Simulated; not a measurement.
# Ca3TeRu2: from a guess to a relaxed structure

Where does this trial cell of Ca3TeRu2 go when cell and atoms are let free?

Computed with an electronic-structure code (DFT PBE, scalar-relativistic, plane waves, PAW, unless a step's input says otherwise).

1 further run of the same task is left out (it didn't finish).

## (1) The starting structure

Symmetry: P6/mmm, No. 191, hexagonal system. The conventional cell has a = 5.727 Å, b = 5.727 Å, c = 4.627 Å, α = 90.00°, β = 90.00°, γ = 120.00°. Ca (site symmetry mmm) has 4 Ru at 2.84 Å and 4 Ca at 2.86 Å and 4 Te at 3.68 Å as nearest neighbours. Te (site symmetry 6/mmm) is surrounded by 6 Ru at 3.31 Å and 12 Ca at 3.68 Å. Ru (site symmetry -6m2) has 6 Ca at 2.84 Å and 3 Te at 3.31 Å and 3 Ru at 3.31 Å as nearest neighbours.

Structure file:

```
Ca Te Ru
1.0
     5.72747    0.00000    0.00000
    -2.86373    4.96013    0.00000
     0.00000    0.00000    4.62695
Ca Te Ru
3 1 2
Direct
  0.50000 0.00000 0.50000
  0.00000 0.50000 0.50000
  0.50000 0.50000 0.50000
  0.00000 0.00000 0.00000
  0.33333 0.66667 0.00000
  0.66667 0.33333 0.00000
```

The cell is invented: species swapped into a database cell of LaCu3Ni2 (P6/mmm, No. 191), with Te on the La sites, Ca on the Cu sites and Ru on the Ni sites. Its size is a rough estimate.

## (2) The guess as it stands, on a coarse mesh

input.yaml

```yaml
crystal:
  lattice:
    - [5.72746876, 0.0, 0.0]
    - [-2.86373438, 4.96013345, 0.0]
    - [0.0, 0.0, 4.62695212]
  atoms:
    - { symbol: Ca, position: [0.5, 0.0, 0.5] }
    - { symbol: Ca, position: [0.0, 0.5, 0.5] }
    - { symbol: Ca, position: [0.5, 0.5, 0.5] }
    - { symbol: Te, position: [0.0, 0.0, 0.0] }
    - { symbol: Ru, position: [0.33333333, 0.66666667, 0.0] }
    - { symbol: Ru, position: [0.66666667, 0.33333333, 0.0] }
basis:
  ecutwfc: 420
kpoints:
  mp_grid: { grid: [6, 6, 4] }
hamiltonian:
  xc: pbe
scf:
  occupations: { method: gaussian, width: 0.1 }
  lower_state_search: "off"
output:
  forces: true
  stress: true
  eigenvalues: true
```

On the command line:

```console
> dft run input.yaml --threads 1 --pin off --max-ram 2560MiB --backend cpu --events-out ev --progress --plain --runs-dir out
```

Standard output (excerpt; [...] marks lines left out):

```text
[...]
SCF converged after 7 iterations
Free energy (F): -24184.586632 eV
[...]
E sigma→0 (E₀):  -24184.571248 eV
Entropy (-TS):   -0.030767 eV (-5.128 meV/atom)
Fermi energy:    12.452008 eV
[...]
--- Forces (eV/Å), atoms counted from 1 ---
  atom   1  Ca     0.00000000    -0.00000000     0.00000000
  atom   2  Ca     0.00000000    -0.00000000     0.00000000
  atom   3  Ca     0.00000000    -0.00000000     0.00000000
  atom   4  Te    -0.00000000     0.00000000     0.00000000
  atom   5  Ru    -0.00000000    -0.00000000     0.00000000
  atom   6  Ru     0.00000000     0.00000000     0.00000000
[...]
--- Stress (GPa, compression-positive) ---
        6.888765       0.000000       0.000000
        0.000000       6.888765       0.000000
        0.000000       0.000000      -3.901010
  P = ⅓ Tr σ = 3.2922 GPa (32.922 kbar)
--- Band table (eV; the first three rows and the last of 21) ---
[...]
```

Wall time 5.9 s (1 thread of Arm Neoverse V2, shared host); peak memory 0.42 GiB.

From the probe: pressure 3.3 GPa, largest force 0.00 eV/Å, gap on this mesh none (metal). The coarse relaxation is skipped.

## (3) Spin check on a coarse mesh

input.yaml: that of step 2 with these lines changed.

```diff
@@ -10,4 +10,4 @@
     - { symbol: Te, position: [0.0, 0.0, 0.0] }
-    - { symbol: Ru, position: [0.33333333, 0.66666667, 0.0] }
-    - { symbol: Ru, position: [0.66666667, 0.33333333, 0.0] }
+    - { symbol: Ru, position: [0.33333333, 0.66666667, 0.0], spin: 1.0 }
+    - { symbol: Ru, position: [0.66666667, 0.33333333, 0.0], spin: 1.0 }
 basis:
@@ -25 +25,4 @@
   eigenvalues: true
+  populations: true
+magnetization:
+  spin_polarized: true
```

On the command line:

```console
> dft run input.yaml --threads 1 --pin off --max-ram 2560MiB --backend cpu --events-out ev --progress --plain --runs-dir out
```

Standard output (excerpt; [...] marks lines left out):

```text
[...]
SCF converged after 17 iterations
Magnetization: 0.5026 μB (39.2513 up, 38.7487 down)
Absolute magnetization: 0.5726 μB (∫|ρ↑−ρ↓|, with the PAW one-centre terms)
Spin contamination: 0.0196 ħ² per cell (⟨S²⟩ above its minimum at these occupations)
[...]
        0.000000       0.000000      -3.799457
  P = ⅓ Tr σ = 3.3609 GPa (33.609 kbar)
--- Band table (eV; the first three rows and the last of 42) ---
[...]
--- Löwdin populations: 6 sites ---
  site symbol       q [e]    m [muB]
     0     Ca      8.5782     0.0033
     1     Ca      8.5782     0.0033
     2     Ca      8.5782     0.0033
     3     Te     16.4932    -0.0050
     4     Ru     16.9996     0.2610
     5     Ru     16.9996     0.2610
  spilling = 0.022729 (of n_electrons = 78.000000)
```

It took 27 s on 1 thread of Arm Neoverse V2, shared host; peak memory 0.51 GiB.

Site by site:

```csv
atom,moment in the atom's sphere (μB),Löwdin electrons
Ca1,-0.01,8.58
Ca2,-0.01,8.58
Ca3,-0.01,8.58
Te4,0.00,16.49
Ru5,0.24,17.00
Ru6,0.24,17.00
```

The Löwdin counts miss 1.77 of the 78 electrons, which the atomic orbitals do not span, so they are no charges.

The same cell is solved with trial moments on Ru. The largest site moment that stays is 0.24 μB and the cell's total 0.50 μB. The workflow keeps spin only above 0.25 μB on a site, so the next run goes without spin, although a moment survived, so a magnetic state may lie a little lower.

[end of part 1 of 3]
